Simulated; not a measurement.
# YAl3: energies, forces and stress near the listed structure, part 2 of 2

A set of self-consistent runs on YAl3 under moves of single atoms, further strains and shifts, swapped elements, distortions that keep the symmetry, to map its energy surface near the listed cell.

DFT PBE, scalar-relativistic, plane waves, PAW.

## (6) A change within a subgroup

Against the listed cell: strain xx, yy, zz, yz, xz, xy = -4.7, -4.7, -2.3, +4.0, -4.0, -1.8 %; atoms moved by 0.10 Å root mean square, at most 0.14 Å.

File input.yaml:

```yaml
crystal:
  lattice:
    - [4.0422331344, -0.0761933492, -0.1696012224]
    - [-0.0761933492, 4.0422331344, 0.1696012224]
    - [-0.1696012224, 0.1696012224, 4.1438242666]
  atoms:
    - { symbol: "Y", position: [0.0064810905, 0.0064810905, 0.0] }
    - { symbol: Al, position: [0.0139973009, 0.4781790398, 0.4800853382] }
    - { symbol: Al, position: [0.5013425688, 0.5013425688, 0.0] }
    - { symbol: Al, position: [0.4781790398, 0.0139973009, 0.5199146618] }
basis:
  ecutwfc: 420
kpoints:
  mp_grid: { grid: [10, 10, 10] }
hamiltonian:
  xc: pbe
scf:
  occupations: { method: gaussian, width: 0.1 }
output:
  forces: true
  stress: true
  eigenvalues: true
  populations: true
```

What it wrote:

```text
Warning: RAYON_NUM_THREADS=1 ignored (pool sized by the plan → 1); use --threads N
Engine: dft, x86_64-unknown-linux-gnu
Pseudopotentials: kind: paw
Pseudopotential: Y, paw, valence charge 11, recommended cutoff 420 eV (normal), Y.paw
Pseudopotential: Al, paw, valence charge 3, recommended cutoff 420 eV (normal), Al.paw
Functional definition: PBE
  parameter kappa = 0.804
  parameter beta = 0.06672455060314922
  exchange = pbe_x(kappa = kappa, mu = beta*pi^2/3)
  correlation = pbe_c(beta = beta)
Crystal: 4 atoms, lattice volume = 67.456 Å³
Basis set: ecut = 420 eV, 1307 PW (Γ), exchange–correlation on 60×60×60 points (8 copies of the dense FFT grid, shifted against one another)
Bands: 14, of which v1, the nominal top of the filled ones, is band 10 counted from 1 (9 counted from 0)
Symmetry: 2 space group operations
Space group: C2 (ITA 5), of the structure as read, at distance tolerance 4.1e-5 Å
k-points: 282 of 1000 (time reversal used)
Non-local potential: Y, projectors of the file, l = 0: 3, l = 1: 2, l = 2: 2, l = 3: 1
Non-local potential: Al, projectors of the file, l = 0: 2, l = 1: 2, l = 2: 1
PAW form: soft (Blöchl's): semilocal exchange-correlation on the pseudo side does not see the compensation charge
PAW one-centre angular grid: Y, 590 points (default); XC on 64 Gauss nodes
PAW one-centre angular grid: Al, 110 points (default); XC on 64 Gauss nodes
Initial density: superposition of atomic densities (neutral atoms: chi_scale 0, normalization atom), corrected by the library's trained network
Initial wavefunctions: pseudopotential atomic-orbital guess
Functional: x = pbe(κ = 0.804, μ = 0.2195149727645171), c = pbe(β = 0.06672455060314922)
SCF iter   1: F=—  HF=-5462.041647 eV  |F-HF|=—  |Δ(HF+E_count)|=         —  Δρ=2.35e-3  dr2=7.41e-3  ethr=1.77e-3  ⟨swp⟩=5.6  Hψ=24389  notcnv=0
preconditioner: auto → Kerker (q_TF=auto, 2.228 Å⁻¹)  [metal: Δε(μ)=0.011 eV  Ē_g=6.038 eV  σ=0.100 eV  W_gap=0.06  n_scr=12 (ndim 8)  ℏωp=15.7 eV  f_vac=0.000  D(μ)=1.19/eV (n_scr^D=6)]
SCF iter   2: F=—  HF=-5462.040099 eV  |F-HF|=—  |Δ(HF+E_count)|=   1.55e-3  Δρ=1.44e-3  dr2=2.80e-3  ethr=3.71e-5  ⟨swp⟩=1.0  Hψ=6219  notcnv=0
SCF iter   3: F=—  HF=-5462.039236 eV  |F-HF|=—  |Δ(HF+E_count)|=   8.63e-4  Δρ=1.74e-4  dr2=2.49e-5  ethr=1.40e-5  ⟨swp⟩=2.1  Hψ=5484  notcnv=0
SCF iter   4: F=—  HF=-5462.039216 eV  |F-HF|=—  |Δ(HF+E_count)|=   2.02e-5  Δρ=3.86e-5  dr2=1.03e-6  ethr=1.25e-7  ⟨swp⟩=2.2  Hψ=5852  notcnv=0
iter 5 did not close the SCF: its close was put off for the readings that it lacked (scf_convergence_deferred on its scf_iter line)
SCF iter   5: F=-5462.039216 eV  HF=-5462.039216 eV  |F-HF|=1.51e-9  |Δ(HF+E_count)|=   4.15e-9  Δρ=7.92e-6  dr2=3.70e-8  ethr=5.14e-9  ⟨swp⟩=2.9  Hψ=6368  notcnv=0
SCF iter   6: F=-5462.039216 eV  HF=-5462.039216 eV  |F-HF|=4.37e-11  |Δ(HF+E_count)|=   4.83e-9  Δρ=1.06e-6  dr2=7.07e-10  ethr=1.85e-10  ⟨swp⟩=2.1  Hψ=12281  notcnv=0
SCF 1 converged in 6 iterations: F = -5462.039216 eV  dr2 = 7.07e-10
SCF converged after 6 iterations
Free energy (F): -5462.039216 eV
Harris-Foulkes:  -5462.039216 eV  (|F-HF|=4.37e-11)
Internal energy: -5462.033062 eV  (E = F + TS)
E sigma→0 (E₀):  -5462.036139 eV
Entropy (-TS):   -0.006153 eV (-1.538 meV/atom)
Fermi energy:    10.454394 eV
--- Per-component energies (eV) ---
  E_band       = -47.194804
  E_kinetic    = 386.340815
  E_local      = -651.755370  (includes V_loc(G=0)·N_el)
  E_nonlocal   = 83.428233
  E_hartree    = 246.671748
  E_xc         = -297.673107
  E_vxc        = -292.852847  (∫ρ·V_xc dr)
  E_paw        = -4228.912150  (= ΣΔE_a)
  E_vpaw       = -65.699094  (= ΣTr[D̂ρ^β])
  E_aug_tail   = -0.000004  (compensation charges beyond the density's cutoff)
  E_ewald      = -1000.133228
  E_smearing   = -0.006153  (= −TS)
  E_closure    = 0.000000  (closes the sum)
  Σ components = -5462.039216   (vs F -5462.039216, Δ=0.00e0)
--- Forces (eV/Å), atoms counted from 1 ---
  atom   1  Y     -0.70005229    -0.70005229    -0.00000000
  atom   2  Al    -0.26252274     0.79892579     0.41328844
  atom   3  Al     0.16365208     0.16365208    -0.00000000
  atom   4  Al     0.79892579    -0.26252274    -0.41328844
  max |Σ_I F_I| component: 2.83e-6 eV/Å
--- Stress (GPa, compression-positive) ---
       17.050644       3.597160       7.514070
        3.597160      17.050644      -7.514070
        7.514070      -7.514070      14.520815
  P = ⅓ Tr σ = 16.2074 GPa (162.074 kbar)
--- Band table (eV; the first three rows and the last of 282) ---
  k-point 0: bands = ["-30.8191", "-11.0830", "-11.0477", "-11.0070", "0.5900", "7.3171", "7.5812", "8.5680", "9.3616", "9.4859", "11.7671", "11.9814", "12.3229", "12.7786"]
  k-point 1: bands = ["-30.8186", "-11.0956", "-11.0467", "-11.0078", "0.6943", "6.8336", "7.6727", "8.8338", "9.2989", "9.4238", "11.7777", "11.9553", "12.3885", "13.0182"]
  k-point 2: bands = ["-30.8173", "-11.1301", "-11.0440", "-11.0080", "1.0005", "5.9199", "7.8770", "8.9435", "9.1189", "9.7248", "11.7009", "11.8934", "12.4944", "13.7159"]
  k-point 281: bands = ["-30.8016", "-11.1647", "-11.1622", "-11.1404", "4.7167", "5.3604", "5.9109", "6.2298", "7.8242", "8.6393", "8.8696", "12.6598", "14.3782", "14.7187"]
--- Löwdin populations: 4 sites ---
  site symbol       q [e]
     0      Y     11.2353
     1     Al      2.8896
     2     Al      2.8844
     3     Al      2.8896
  spilling = 0.005055 (of n_electrons = 20.000000)
```

Run time: 15 s. Hardware: 1 thread of an x86-64 CPU, shared host; peak memory 0.61 GiB.

Per atom:

| atom | Löwdin electrons |
| --- | --- |
| Y1 | 11.24 |
| Al2 | 2.89 |
| Al3 | 2.88 |
| Al4 | 2.89 |

## (7) A distortion that keeps the symmetry

Against the listed cell: strain xx, yy, zz, yz, xz, xy = -2.0, -2.0, -2.0, +0.0, +0.0, +0.0 %.

File input.yaml:

```yaml
crystal:
  lattice:
    - [4.1558235531, 0.0, 0.0]
    - [0.0, 4.1558235531, 0.0]
    - [0.0, 0.0, 4.1558235531]
  atoms:
    - { symbol: "Y", position: [0.0, 0.0, 0.0] }
    - { symbol: Al, position: [0.0, 0.5, 0.5] }
    - { symbol: Al, position: [0.5, 0.5, 0.0] }
    - { symbol: Al, position: [0.5, 0.0, 0.5] }
basis:
  ecutwfc: 420
kpoints:
  mp_grid: { grid: [10, 10, 10] }
hamiltonian:
  xc: pbe
scf:
  occupations: { method: gaussian, width: 0.1 }
output:
  forces: true
  stress: true
  eigenvalues: true
```

What it wrote:

```text
Warning: RAYON_NUM_THREADS=1 ignored (pool sized by the plan → 1); use --threads N
[... 9 set-up lines as earlier in the session ...]
Crystal: 4 atoms, lattice volume = 71.775 Å³
Basis set: ecut = 420 eV, 1365 PW (Γ), exchange–correlation on 60×60×60 points (8 copies of the dense FFT grid, shifted against one another)
Bands: 14, of which v1, the nominal top of the filled ones, is band 10 counted from 1 (9 counted from 0)
[... 1 set-up line as earlier in the session ...]
Space group: Pm-3m (ITA 221), of the structure as read, at distance tolerance 4.2e-5 Å
k-points: 56 of 1000
[... 8 set-up lines as earlier in the session ...]
SCF iter   1: F=—  HF=-5462.778271 eV  |F-HF|=—  |Δ(HF+E_count)|=         —  Δρ=2.24e-3  dr2=8.66e-3  ethr=1.77e-3  ⟨swp⟩=5.5  Hψ=4667  notcnv=0
preconditioner: auto → Kerker (q_TF=auto, 2.205 Å⁻¹)  [metal: Δε(μ)=0.066 eV  Ē_g=5.882 eV  σ=0.100 eV  W_gap=0.36  n_scr=18 (ndim 8)  ℏωp=15.2 eV  f_vac=0.000  D(μ)=0.64/eV (n_scr^D=0)]
SCF iter   2: F=—  HF=-5462.776509 eV  |F-HF|=—  |Δ(HF+E_count)|=   1.76e-3  Δρ=1.41e-3  dr2=3.31e-3  ethr=4.33e-5  ⟨swp⟩=1.0  Hψ=1234  notcnv=0
SCF iter   3: F=—  HF=-5462.775572 eV  |F-HF|=—  |Δ(HF+E_count)|=   9.37e-4  Δρ=1.76e-4  dr2=3.28e-5  ethr=1.66e-5  ⟨swp⟩=2.0  Hψ=1094  notcnv=0
SCF iter   4: F=—  HF=-5462.775713 eV  |F-HF|=—  |Δ(HF+E_count)|=   1.42e-4  Δρ=3.91e-5  dr2=1.17e-6  ethr=1.64e-7  ⟨swp⟩=2.1  Hψ=1112  notcnv=0
iter 5 did not close the SCF: its close was put off for the readings that it lacked (scf_convergence_deferred on its scf_iter line)
SCF iter   5: F=-5462.775713 eV  HF=-5462.775713 eV  |F-HF|=3.40e-9  |Δ(HF+E_count)|=   3.86e-8  Δρ=6.01e-6  dr2=2.52e-8  ethr=5.84e-9  ⟨swp⟩=2.3  Hψ=1083  notcnv=0
SCF iter   6: F=-5462.775713 eV  HF=-5462.775713 eV  |F-HF|=9.09e-12  |Δ(HF+E_count)|=   7.17e-9  Δρ=8.49e-7  dr2=4.02e-10  ethr=1.26e-10  ⟨swp⟩=1.9  Hψ=2533  notcnv=0
SCF 1 converged in 6 iterations: F = -5462.775713 eV  dr2 = 4.02e-10
SCF converged after 6 iterations
Free energy (F): -5462.775713 eV
Harris-Foulkes:  -5462.775713 eV  (|F-HF|=9.09e-12)
Internal energy: -5462.772641 eV  (E = F + TS)
E sigma→0 (E₀):  -5462.774177 eV
Entropy (-TS):   -0.003073 eV (-0.768 meV/atom)
Fermi energy:    9.857504 eV
--- Per-component energies (eV) ---
  E_band       = -61.475047
  E_kinetic    = 380.541320
  E_local      = -670.643773  (includes V_loc(G=0)·N_el)
  E_nonlocal   = 82.042461
  E_hartree    = 250.792043
  E_xc         = -295.490991
  E_vxc        = -289.992982  (∫ρ·V_xc dr)
  E_paw        = -4228.198481  (= ΣΔE_a)
  E_vpaw       = -65.006230  (= ΣTr[D̂ρ^β])
  E_aug_tail   = -0.000003  (compensation charges beyond the density's cutoff)
  E_ewald      = -981.815217
  E_smearing   = -0.003073  (= −TS)
  E_closure    = -0.000000  (closes the sum)
  Σ components = -5462.775713   (vs F -5462.775713, Δ=0.00e0)
--- Forces (eV/Å), atoms counted from 1 ---
  atom   1  Y     -0.00000000     0.00000000     0.00000000
  atom   2  Al     0.00000000    -0.00000000     0.00000000
  atom   3  Al    -0.00000000     0.00000000     0.00000000
  atom   4  Al    -0.00000000    -0.00000000    -0.00000000
  max |Σ_I F_I| component: 1.48e-31 eV/Å
--- Stress (GPa, compression-positive) ---
        6.518474       0.000000       0.000000
        0.000000       6.518474       0.000000
        0.000000       0.000000       6.518474
  P = ⅓ Tr σ = 6.5185 GPa (65.185 kbar)
--- Band table (eV; the first three rows and the last of 56) ---
  k-point 0: bands = ["-31.7238", "-11.8948", "-11.8948", "-11.8948", "0.1654", "6.8570", "6.8570", "8.3542", "8.3542", "8.3542", "11.5511", "11.5585", "11.5585", "11.5585"]
  k-point 1: bands = ["-31.7233", "-11.9073", "-11.8938", "-11.8938", "0.2653", "6.3986", "6.9308", "8.3187", "8.3187", "8.6010", "11.4464", "11.4464", "11.6029", "11.9414"]
  k-point 2: bands = ["-31.7222", "-11.9398", "-11.8910", "-11.8910", "0.5594", "5.4625", "7.1467", "8.2197", "8.2197", "9.1431", "11.2664", "11.2664", "11.7264", "12.4372"]
  k-point 55: bands = ["-31.7109", "-11.9817", "-11.9817", "-11.9817", "4.8058", "4.8058", "4.8058", "5.5033", "7.6234", "7.6234", "7.6234", "11.7630", "13.7885", "13.7885"]
```

It took 1.7 s on 1 thread of an x86-64 CPU, shared host; peak memory 0.41 GiB.

## (8) A distortion that keeps the symmetry

Against the listed cell: strain xx, yy, zz, yz, xz, xy = +4.3, +4.3, +4.3, +0.0, +0.0, +0.0 %.

input.yaml: that of step 7 with these lines changed.

```diff
@@ -2,5 +2,5 @@
   lattice:
-    - [4.1558235531, 0.0, 0.0]
-    - [0.0, 4.1558235531, 0.0]
-    - [0.0, 0.0, 4.1558235531]
+    - [4.4232422805, 0.0, 0.0]
+    - [0.0, 4.4232422805, 0.0]
+    - [0.0, 0.0, 4.4232422805]
   atoms:
```

What it wrote:

```text
Warning: RAYON_NUM_THREADS=1 ignored (pool sized by the plan → 1); use --threads N
[... 9 set-up lines as earlier in the session ...]
Crystal: 4 atoms, lattice volume = 86.541 Å³
Basis set: ecut = 420 eV, 1743 PW (Γ), exchange–correlation on 60×60×60 points (8 copies of the dense FFT grid, shifted against one another)
Bands: 14, of which v1, the nominal top of the filled ones, is band 10 counted from 1 (9 counted from 0)
[... 1 set-up line as earlier in the session ...]
Space group: Pm-3m (ITA 221), of the structure as read, at distance tolerance 4.4e-5 Å
k-points: 56 of 1000
[... 8 set-up lines as earlier in the session ...]
SCF iter   1: F=—  HF=-5462.668305 eV  |F-HF|=—  |Δ(HF+E_count)|=         —  Δρ=1.78e-3  dr2=7.85e-3  ethr=1.77e-3  ⟨swp⟩=5.5  Hψ=4538  notcnv=0
preconditioner: auto → Kerker (q_TF=auto, 2.137 Å⁻¹)  [metal: Δε(μ)=0.020 eV  Ē_g=5.214 eV  σ=0.100 eV  W_gap=0.11  n_scr=18 (ndim 8)  ℏωp=13.8 eV  f_vac=0.000  D(μ)=1.63/eV (n_scr^D=6)]
SCF iter   2: F=—  HF=-5462.666726 eV  |F-HF|=—  |Δ(HF+E_count)|=   1.58e-3  Δρ=1.10e-3  dr2=2.82e-3  ethr=3.92e-5  ⟨swp⟩=1.1  Hψ=1246  notcnv=0
SCF iter   3: F=—  HF=-5462.666051 eV  |F-HF|=—  |Δ(HF+E_count)|=   6.75e-4  Δρ=1.86e-4  dr2=4.81e-5  ethr=1.41e-5  ⟨swp⟩=2.0  Hψ=1097  notcnv=0
SCF iter   4: F=—  HF=-5462.666162 eV  |F-HF|=—  |Δ(HF+E_count)|=   1.10e-4  Δρ=5.35e-5  dr2=1.75e-6  ethr=2.41e-7  ⟨swp⟩=2.0  Hψ=1309  notcnv=0
SCF iter   5: F=—  HF=-5462.666161 eV  |F-HF|=—  |Δ(HF+E_count)|=   3.65e-7  Δρ=1.84e-5  dr2=2.00e-7  ethr=8.77e-9  ⟨swp⟩=2.1  Hψ=1286  notcnv=0
SCF iter   6: F=-5462.666161 eV  HF=-5462.666161 eV  |F-HF|=4.57e-10  |Δ(HF+E_count)|=   5.06e-8  Δρ=2.12e-6  dr2=3.52e-9  ethr=5.00e-10  ⟨swp⟩=4.8  Hψ=3125  notcnv=0
SCF 1 converged in 6 iterations: F = -5462.666161 eV  dr2 = 3.52e-9
SCF converged after 6 iterations
Free energy (F): -5462.666161 eV
Harris-Foulkes:  -5462.666161 eV  (|F-HF|=4.57e-10)
Internal energy: -5462.657797 eV  (E = F + TS)
E sigma→0 (E₀):  -5462.661979 eV
Entropy (-TS):   -0.008365 eV (-2.091 meV/atom)
Fermi energy:    7.813637 eV
--- Per-component energies (eV) ---
  E_band       = -102.531208
  E_kinetic    = 367.854057
  E_local      = -738.601703  (includes V_loc(G=0)·N_el)
  E_nonlocal   = 80.381801
  E_hartree    = 267.274056
  E_xc         = -290.137074
  E_vxc        = -282.880910  (∫ρ·V_xc dr)
  E_paw        = -4226.971931  (= ΣΔE_a)
  E_vpaw       = -63.833396  (= ΣTr[D̂ρ^β])
  E_aug_tail   = -0.000003  (compensation charges beyond the density's cutoff)
  E_ewald      = -922.457000
  E_smearing   = -0.008365  (= −TS)
  E_closure    = 0.000000  (closes the sum)
  Σ components = -5462.666161   (vs F -5462.666161, Δ=0.00e0)
--- Forces (eV/Å), atoms counted from 1 ---
  atom   1  Y     -0.00000000     0.00000000     0.00000000
  atom   2  Al     0.00000000    -0.00000000    -0.00000000
  atom   3  Al     0.00000000     0.00000000    -0.00000000
  atom   4  Al     0.00000000    -0.00000000    -0.00000000
  max |Σ_I F_I| component: 7.89e-31 eV/Å
--- Stress (GPa, compression-positive) ---
       -6.667557       0.000000       0.000000
       -0.000000      -6.667557       0.000000
        0.000000       0.000000      -6.667557
  P = ⅓ Tr σ = -6.6676 GPa (-66.676 kbar)
--- Band table (eV; the first three rows and the last of 56) ---
  k-point 0: bands = ["-34.4110", "-14.4677", "-14.4677", "-14.4677", "-0.9538", "5.0745", "5.0745", "6.4142", "6.4142", "6.4142", "9.4937", "9.4937", "9.4937", "9.5011"]
  k-point 1: bands = ["-34.4109", "-14.4730", "-14.4673", "-14.4673", "-0.8705", "4.6055", "5.1457", "6.4053", "6.4053", "6.7137", "9.3580", "9.3580", "9.5274", "9.8302"]
  k-point 2: bands = ["-34.4105", "-14.4866", "-14.4661", "-14.4661", "-0.6240", "3.7207", "5.3577", "6.3767", "6.3767", "7.2579", "9.1223", "9.1223", "9.6203", "9.6830"]
  k-point 55: bands = ["-34.4065", "-14.5062", "-14.5062", "-14.5062", "3.1486", "3.1486", "3.1486", "4.1842", "5.6315", "5.6315", "5.6315", "9.1459", "11.2010", "11.2010"]
```

Run time: 1.9 s. Hardware: 1 thread of an x86-64 CPU, shared host; peak memory 0.41 GiB.

## (9) One atom moved

The change: atom 4 (Al) moved by 0.15 Å.

input.yaml: that of step 8 with these lines changed.

```diff
@@ -2,5 +2,5 @@
   lattice:
-    - [4.4232422805, 0.0, 0.0]
-    - [0.0, 4.4232422805, 0.0]
-    - [0.0, 0.0, 4.4232422805]
+    - [4.24003056, 0.0, 0.0]
+    - [0.0, 4.24003056, 0.0]
+    - [0.0, 0.0, 4.24003056]
   atoms:
@@ -9,3 +9,3 @@
     - { symbol: Al, position: [0.5, 0.5, 0.0] }
-    - { symbol: Al, position: [0.5, 0.0, 0.5] }
+    - { symbol: Al, position: [0.5, 0.0, 0.5353771035] }
 basis:
```

What it wrote:

```text
Warning: RAYON_NUM_THREADS=1 ignored (pool sized by the plan → 1); use --threads N
[... 9 set-up lines as earlier in the session ...]
Crystal: 4 atoms, lattice volume = 76.227 Å³
Basis set: ecut = 420 eV, 1503 PW (Γ), exchange–correlation on 60×60×60 points (8 copies of the dense FFT grid, shifted against one another)
Bands: 14, of which v1, the nominal top of the filled ones, is band 10 counted from 1 (9 counted from 0)
Symmetry: 4 space group operations
Space group: Pmm2 (ITA 25), of the structure as read, at distance tolerance 4.2e-5 Å
k-points: 216 of 1000 (time reversal used)
[... 8 set-up lines as earlier in the session ...]
SCF iter   1: F=—  HF=-5462.812316 eV  |F-HF|=—  |Δ(HF+E_count)|=         —  Δρ=2.21e-3  dr2=9.93e-3  ethr=1.77e-3  ⟨swp⟩=5.4  Hψ=17892  notcnv=0
preconditioner: auto → Kerker (q_TF=auto, 2.183 Å⁻¹)  [metal: Δε(μ)=0.078 eV  Ē_g=5.660 eV  σ=0.100 eV  W_gap=0.38  n_scr=18 (ndim 8)  ℏωp=14.7 eV  f_vac=0.000  D(μ)=0.98/eV (n_scr^D=6)]
SCF iter   2: F=—  HF=-5462.810338 eV  |F-HF|=—  |Δ(HF+E_count)|=   1.98e-3  Δρ=1.37e-3  dr2=3.60e-3  ethr=4.96e-5  ⟨swp⟩=1.0  Hψ=4752  notcnv=0
SCF iter   3: F=—  HF=-5462.809381 eV  |F-HF|=—  |Δ(HF+E_count)|=   9.57e-4  Δρ=1.96e-4  dr2=4.70e-5  ethr=1.80e-5  ⟨swp⟩=2.0  Hψ=4222  notcnv=0
SCF iter   4: F=—  HF=-5462.809562 eV  |F-HF|=—  |Δ(HF+E_count)|=   1.80e-4  Δρ=4.17e-5  dr2=9.82e-7  ethr=2.35e-7  ⟨swp⟩=2.1  Hψ=4383  notcnv=0
iter 5 did not close the SCF: its close was put off for the readings that it lacked (scf_convergence_deferred on its scf_iter line)
SCF iter   5: F=-5462.809562 eV  HF=-5462.809562 eV  |F-HF|=7.55e-9  |Δ(HF+E_count)|=   8.59e-8  Δρ=9.00e-6  dr2=5.98e-8  ethr=4.91e-9  ⟨swp⟩=2.4  Hψ=5070  notcnv=0
SCF iter   6: F=-5462.809562 eV  HF=-5462.809562 eV  |F-HF|=3.01e-10  |Δ(HF+E_count)|=   1.55e-8  Δρ=1.42e-6  dr2=1.20e-9  ethr=2.99e-10  ⟨swp⟩=2.3  Hψ=11508  notcnv=0
the search or the solves at the SCF's close seem to have found levels that the self-consistency loop had missed (the run counts 2). By its estimate they hold under 1e-12 electrons; where the run keeps them, the occupations were computed again with them
SCF 1 converged in 6 iterations: F = -5462.809562 eV  dr2 = 1.20e-9
SCF converged after 6 iterations
Free energy (F): -5462.809562 eV
Harris-Foulkes:  -5462.809562 eV  (|F-HF|=3.01e-10)
Internal energy: -5462.804544 eV  (E = F + TS)
E sigma→0 (E₀):  -5462.807053 eV
Entropy (-TS):   -0.005018 eV (-1.254 meV/atom)
Fermi energy:    9.166033 eV
--- Per-component energies (eV) ---
  E_band       = -75.286466
  E_kinetic    = 376.347366
  E_local      = -694.051985  (includes V_loc(G=0)·N_el)
  E_nonlocal   = 81.432774
  E_hartree    = 256.633005
  E_xc         = -293.740793
  E_vxc        = -287.673811  (∫ρ·V_xc dr)
  E_paw        = -4227.781879  (= ΣΔE_a)
  E_vpaw       = -64.607084  (= ΣTr[D̂ρ^β])
  E_aug_tail   = -0.000003  (compensation charges beyond the density's cutoff)
  E_ewald      = -961.643029
  E_smearing   = -0.005018  (= −TS)
  E_closure    = -0.000000  (closes the sum)
  Σ components = -5462.809562   (vs F -5462.809562, Δ=0.00e0)
--- Forces (eV/Å), atoms counted from 1 ---
  atom   1  Y      0.00000000     0.00000000     0.72477550
  atom   2  Al     0.00000000     0.00000000     0.01692786
  atom   3  Al     0.00000000     0.00000000     0.15480508
  atom   4  Al     0.00000000     0.00000000    -0.89651041
  max |Σ_I F_I| component: 1.96e-6 eV/Å
--- Stress (GPa, compression-positive) ---
        1.534304       0.000000       0.000000
        0.000000       1.157479       0.000000
        0.000000       0.000000       1.447597
  P = ⅓ Tr σ = 1.3798 GPa (13.798 kbar)
--- Band table (eV; the first three rows and the last of 216) ---
  k-point 0: bands = ["-32.6100", "-12.7491", "-12.7431", "-12.7406", "-0.2271", "6.2100", "6.2734", "7.6726", "7.6825", "7.7274", "10.8464", "10.8466", "10.8552", "10.8751"]
  k-point 1: bands = ["-32.6097", "-12.7526", "-12.7483", "-12.7398", "-0.1334", "5.7730", "6.3261", "7.6489", "7.6577", "7.9877", "10.7284", "10.7454", "10.8957", "11.2086"]
  k-point 2: bands = ["-32.6089", "-12.7773", "-12.7462", "-12.7377", "0.1431", "4.8588", "6.5389", "7.5802", "7.5861", "8.5264", "10.5283", "10.5309", "11.0079", "11.4741"]
  k-point 215: bands = ["-32.6007", "-12.8175", "-12.8102", "-12.8080", "4.1926", "4.2399", "4.2487", "5.0954", "6.9254", "6.9341", "6.9464", "10.8561", "12.8918", "12.9261"]
```

It took 17 s on 1 thread of an x86-64 CPU, shared host; peak memory 0.59 GiB.

Sizes of the forces (eV/Å): Y1 0.72, Al2 0.02, Al3 0.15, Al4 0.90.

## (10) Results

What follows sums up all 2 parts.

| step | case | energy (meV/atom) | pressure (GPa) | largest force (eV/Å) | gap on the mesh (eV) |
| --- | --- | --- | --- | --- | --- |
| 3 | substitution of an element, cell strained: Al → Sc | n/a | -6.6 | 0.00 | 0.00 |
| 4 | one atom moved | +0.0 | 4.4 | 4.13 | 0.00 |
| 5 | a distortion of lower symmetry | -36.5 | 13.9 | 1.99 | 0.00 |
| 6 | a change within a subgroup | +21.2 | 16.2 | 0.99 | 0.00 |
| 7 | a distortion that keeps the symmetry | -163.3 | 6.5 | 0.00 | 0.00 |
| 8 | a distortion that keeps the symmetry | -135.3 | -6.7 | 0.00 | 0.00 |
| 9 | one atom moved | -171.6 | 1.4 | 0.90 | 0.00 |

Energies are counted from step 4, with the smearing taken to zero. Other atoms or functionals have another zero of energy (n/a). A gap of 0.00 means none on the mesh at this level.

In words: Among the distorted cells of the listed formula and level the largest force, 4.13 eV/Å, acts on Y1 in step 4. The pressure is 16.2 GPa in the smallest cell and -6.7 GPa in the largest; between them shape and moved atoms count too. The distorted cells of the listed formula and level show no gap on the mesh.
